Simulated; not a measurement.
# Hf: response to strain

Aim: deform Hf (equal xy, yz and zx engineering shear strains of +1 %) and compute stress, forces and field gradients with LAPW, PAW and all-electron datasets made for the crystal.

Computed with an electronic-structure code (DFT PBEsol, scalar-relativistic, unless a step's input says otherwise).

**1. Starting point**

Symmetry: Im-3m, No. 229, cubic system. The conventional cell has a = 3.610 Å, b = 3.610 Å, c = 3.610 Å, α = 90.00°, β = 90.00°, γ = 90.00°. Hf (site symmetry m-3m) has 8 Hf at 3.13 Å as nearest neighbours.

As a file:

```cif
data_structure
_symmetry_space_group_name_H-M 'Im-3m'
_symmetry_Int_Tables_number 229
_cell_length_a 3.6100
_cell_length_b 3.6100
_cell_length_c 3.6100
_cell_angle_alpha 90.000
_cell_angle_beta 90.000
_cell_angle_gamma 90.000
_cell_volume 47.05
loop_
_atom_site_label
_atom_site_type_symbol
_atom_site_symmetry_multiplicity
_atom_site_Wyckoff_symbol
_atom_site_fract_x
_atom_site_fract_y
_atom_site_fract_z
_atom_site_occupancy
Hf1 Hf 2 a 0.00000 0.00000 0.00000 1
```

The file gives the conventional cell by its symmetry; the runs use the cell typed in the input.

**2. The deformed structure**

Space group Im-3m before, R-3m after.

**3. LAPW, all electrons**

Input file input.yaml:

```yaml
crystal:
  lattice:
    - [-1.78695, 1.805, 1.805]
    - [1.805, -1.78695, 1.805]
    - [1.805, 1.805, -1.78695]
  atoms:
    - { symbol: Hf, position: [0.0, 0.0, 0.0] }
kpoints:
  mp_grid: { grid: [14, 14, 14] }
  band_path:
    path:
      - [0.0, 0.0, 0.0]
      - [0.0, 0.0, 0.5]
      - [-0.5, 0.5, 0.5]
      - [-0.7474684983, 0.2525315017, 0.2525315017]
      - [0.2525315017, 0.2525315017, 0.2525315017]
      - [0.0, 0.0, 0.0]
      - [-0.5, 0.0, 0.5]
    npoints: 5
scf:
  occupations: { method: fermi_dirac, width: 0.05 }
hamiltonian:
  xc: pbesol
  pseudopotentials: { kind: all_electron, lapw: { basis_error: 0.0005 } }
output:
  forces: true
  stress: true
  eigenvalues: true
```

Run with:

```bash
$ dft run input.yaml --threads 1 --pin off --max-ram 3072MiB --backend cpu --events-out ev --progress --plain --runs-dir out
```

The log of the run (excerpt; [...] marks lines left out):

```text
LAPW: plane waves up to 7.817 Å⁻¹, error target 5.0e-4 eV per atom; small_component_spin mean_spin; Hf in spheres of 1.558 Å, 36 of its electrons in bands, Dirac shells []
[...]
Pseudopotentials: kind: all_electron
Pseudopotential: Hf, LAPW, valence charge 36, Koelling and Harmon's equation, gaussian nucleus
Functional definition: PBEsol
[...]
Crystal: 1 atoms, lattice volume = 23.521 Å³
Basis set: ecut = 232.83490233754213 eV, 201 PW (Γ), exchange–correlation at level 2
Bands: 22, of which v1, the nominal top of the filled ones, is band 18 counted from 1 (17 counted from 0)
Symmetry: 12 space group operations
Space group: R-3m (ITA 166), of the structure as read, at distance tolerance 2.9e-5 Å
k-points: 288 of 2744
[...]
SCF iter   1: F=—  HF=-410126.824602 eV  |F-HF|=—  |Δ(HF+E_count)|=         —  Δρ=2.01e-2  dr2=8.64e-2  ethr=2.39e-4  ⟨swp⟩=2.8  Hψ=40186  notcnv=0
[...]
SCF iter   8: F=-410126.704110 eV  HF=-410126.704110 eV  |F-HF|=3.84e-9  |Δ(HF+E_count)|=   4.44e-8  Δρ=9.72e-6  dr2=1.33e-8  ethr=1.91e-9  ⟨swp⟩=2.0  Hψ=19146  notcnv=0
[...]
NSCF: frozen V_eff on 31 k-points
SCF converged after 8 iterations
Free energy (F): -410126.704110 eV
[...]
E sigma→0 (E₀):  -410126.695108 eV
Entropy (-TS):   -0.018004 eV (-18.004 meV/atom)
Fermi energy:    18.637252 eV
[...]
--- Forces (eV/Å), atoms counted from 1 ---
  atom   1  Hf    -0.00000000    -0.00000000    -0.00000000
[...]
--- Stress (GPa, compression-positive) ---
       -9.001251      -0.448508      -0.448508
       -0.448508      -9.001251      -0.448508
       -0.448508      -0.448508      -9.001251
  P = ⅓ Tr σ = -9.0013 GPa (-90.013 kbar)
--- Band table (eV; the first three rows and the last of 288) ---
  k-point 0: bands = ["-182.2699", "-182.2699", "-182.2679", "-182.2679", "-182.2669", "-43.0103", "-11.3277", "-11.3083", "-11.3083", "7.0078", "7.0108", "7.0108", "7.0707", "7.0723", "7.0723", "7.0983", "11.7717", "20.0306", "20.0306", "20.2399", "22.7599", "22.7599"]
[...]
```

Run time: 18 s. Hardware: 1 thread of Intel Xeon 6975P-C (Granite Rapids), shared host; peak memory 0.54 GiB.

In short: pressure -9.00 GPa; no gap.

**4. PAW with frozen cores**

Input file input.yaml:

```yaml
crystal:
  lattice:
    - [-1.78695, 1.805, 1.805]
    - [1.805, -1.78695, 1.805]
    - [1.805, 1.805, -1.78695]
  atoms:
    - { symbol: Hf, position: [0.0, 0.0, 0.0] }
kpoints:
  mp_grid: { grid: [14, 14, 14] }
scf:
  occupations: { method: fermi_dirac, width: 0.05 }
hamiltonian:
  xc: pbesol
  pseudopotentials: { kind: paw }
output:
  forces: true
  stress: true
  eigenvalues: true
  efg: { contact_densities: true }
```

Run with:

```bash
$ dft run input.yaml --threads 1 --pin off --max-ram 3072MiB --backend cpu --events-out ev --progress --plain --runs-dir out
```

The log of the run (excerpt; [...] marks lines left out):

```text
Hf: output.efg is read without spin–orbit coupling, which moves field gradients at and beside such atoms by some per cent and up to a factor of two; PAW files take it under magnetization.noncollinear and magnetization.spin_orbit
[...]
Pseudopotentials: kind: paw
Pseudopotential: Hf, paw, valence charge 26, recommended cutoff 420 eV (normal)
[... 1 set-up line as earlier in the session ...]
[...]
Crystal: 1 atoms, lattice volume = 23.521 Å³
Basis set: ecut = 420 eV, 459 PW (Γ), exchange–correlation on 48×48×48 points (8 copies of the dense FFT grid, shifted against one another)
Bands: 17, of which v1, the nominal top of the filled ones, is band 13 counted from 1 (12 counted from 0)
[... 2 set-up lines as earlier in the session ...]
k-points: 288 of 2744
[...]
SCF converged after 6 iterations
Free energy (F): -15597.797411 eV
[...]
E sigma→0 (E₀):  -15597.788407 eV
Entropy (-TS):   -0.018007 eV (-18.007 meV/atom)
Fermi energy:    18.335441 eV
[...]
--- Forces (eV/Å), atoms counted from 1 ---
  atom   1  Hf     0.00000000     0.00000000    -0.00000000
[...]
--- Stress (GPa, compression-positive) ---
       -9.017953      -0.447757      -0.447757
       -0.447757      -9.017953      -0.447757
       -0.447757      -0.447757      -9.017953
  P = ⅓ Tr σ = -9.0180 GPa (-90.180 kbar)
--- PAW observables at the nuclei: V_zz in 10²¹ V/m², potentials from the cell's mean, atoms counted from 1 ---
  atom   1  Hf V_zz =    -2.041741   η = 0.0000   by run symmetry: allowed
            electrostatic potential = -14182.263314 V   contact ρ = 7519128.742608 e/Å³
--- Band table (eV; the first three rows and the last of 288) ---
  k-point 0: bands = ["-43.3074", "-11.6282", "-11.6089", "-11.6089", "6.7151", "6.7183", "6.7183", "6.7783", "6.7799", "6.7799", "6.8057", "11.4708", "19.7292", "19.7292", "19.9385", "22.4587", "22.4587"]
[...]
```

Wall time 4.2 s (1 thread of Intel Xeon 6975P-C (Granite Rapids), shared host); peak memory 0.46 GiB.

Result: pressure -9.02 GPa; no gap; Vzz Hf -2.04 (η = 0.00) (10²¹ V/m²).

**5. Datasets made for this crystal**

input.yaml, as its differences from that of step 4:

```diff
@@ -13,3 +13,3 @@
   xc: pbesol
-  pseudopotentials: { kind: paw }
+  pseudopotentials: { kind: all_electron, datasets: crystal }
 output:
```

Run with:

```bash
$ dft run input.yaml --threads 1 --pin off --max-ram 3072MiB --backend cpu --events-out ev --progress --plain --runs-dir out
```

The log of the run (excerpt; [...] marks lines left out):

```text
[...]
band count auto-derived: 18 (N_el = 26.0; filled up to band 13; 17 by the electrons, moments and atoms)
Hf: output.efg is read without spin–orbit coupling, which moves field gradients at and beside such atoms by some per cent and up to a factor of two; PAW files take it under magnetization.noncollinear and magnetization.spin_orbit
[...]
[... 1 set-up line as earlier in the session ...]
Pseudopotential: Hf, paw, valence charge 26, recommended cutoff 400 eV (normal), Koelling and Harmon's equation, gaussian nucleus
[... 1 set-up line as earlier in the session ...]
[...]
Crystal: 1 atoms, lattice volume = 23.521 Å³
Basis set: ecut = 400 eV, 429 PW (Γ), exchange–correlation on 48×48×48 points (8 copies of the dense FFT grid, shifted against one another)
Bands: 18, of which v1, the nominal top of the filled ones, is band 13 counted from 1 (12 counted from 0)
[... 1 set-up line as earlier in the session ...]
[...]
Fermi energy:    18.637257 eV
[...]
  The terms above E_closure are by the made datasets' own strengths, without shells solved beside the bands.
--- Forces (eV/Å), atoms counted from 1 ---
  atom   1  Hf    -0.00000000     0.00000000    -0.00000000
[...]
--- Stress (GPa, compression-positive) ---
       -9.001881      -0.448411      -0.448411
       -0.448411      -9.001881      -0.448411
       -0.448411      -0.448411      -9.001881
  P = ⅓ Tr σ = -9.0019 GPa (-90.019 kbar)
--- PAW observables at the nuclei: V_zz in 10²¹ V/m², potentials from the cell's mean, atoms counted from 1 ---
  atom   1  Hf V_zz =    -1.996853   η = 0.0000   by run symmetry: allowed
            electrostatic potential = -14179.562961 V   contact ρ = 7515616.178897 e/Å³
--- Band table (eV; the first three rows and the last of 288) ---
  k-point 0: bands = ["-43.0103", "-11.3277", "-11.3082", "-11.3082", "7.0080", "7.0109", "7.0109", "7.0708", "7.0724", "7.0724", "7.0984", "11.7717", "20.0306", "20.0306", "20.2399", "22.7599"]
[...]
```

Wall time 15 s (1 thread of Intel Xeon 6975P-C (Granite Rapids), shared host); peak memory 0.7 GiB.

In short: pressure -9.00 GPa; no gap; Vzz Hf -2.00 (η = 0.00) (10²¹ V/m²).

**6. Side by side**

Stress (GPa, compression positive):

| method | xx | yy | zz | yz | xz | xy |
| --- | --- | --- | --- | --- | --- | --- |
| LAPW | -9.00 | -9.00 | -9.00 | -0.45 | -0.45 | -0.45 |
| PAW | -9.02 | -9.02 | -9.02 | -0.45 | -0.45 | -0.45 |
| crystal datasets | -9.00 | -9.00 | -9.00 | -0.45 | -0.45 | -0.45 |

| method | pressure (GPa) | Vzz Hf (10²¹ V/m²) | SCF cycles, all passes |
| --- | --- | --- | --- |
| LAPW | -9.00 | – | 8 |
| PAW | -9.02 | -2.04 | 6 |
| crystal datasets | -9.00 | -2.00 | 9 |

**7. Outcome**

| quantity | value |
| --- | --- |
| pressure | LAPW -9.00, PAW -9.02, crystal datasets -9.00 GPa |
| largest shear or deviatoric stress (LAPW) | 0.45 GPa |

The largest part of the stress beyond the pressure is 0.45 GPa in size. No run of the undeformed cell stands beside it, so the pressure holds what the given cell had before the change. PAW: stress within 0.02 GPa of LAPW. Crystal datasets: stress within 0.01 GPa of LAPW. Spin-orbit coupling is left out, though the cell holds Hf; in elements this heavy it can shift bands and gaps by tenths of an eV.
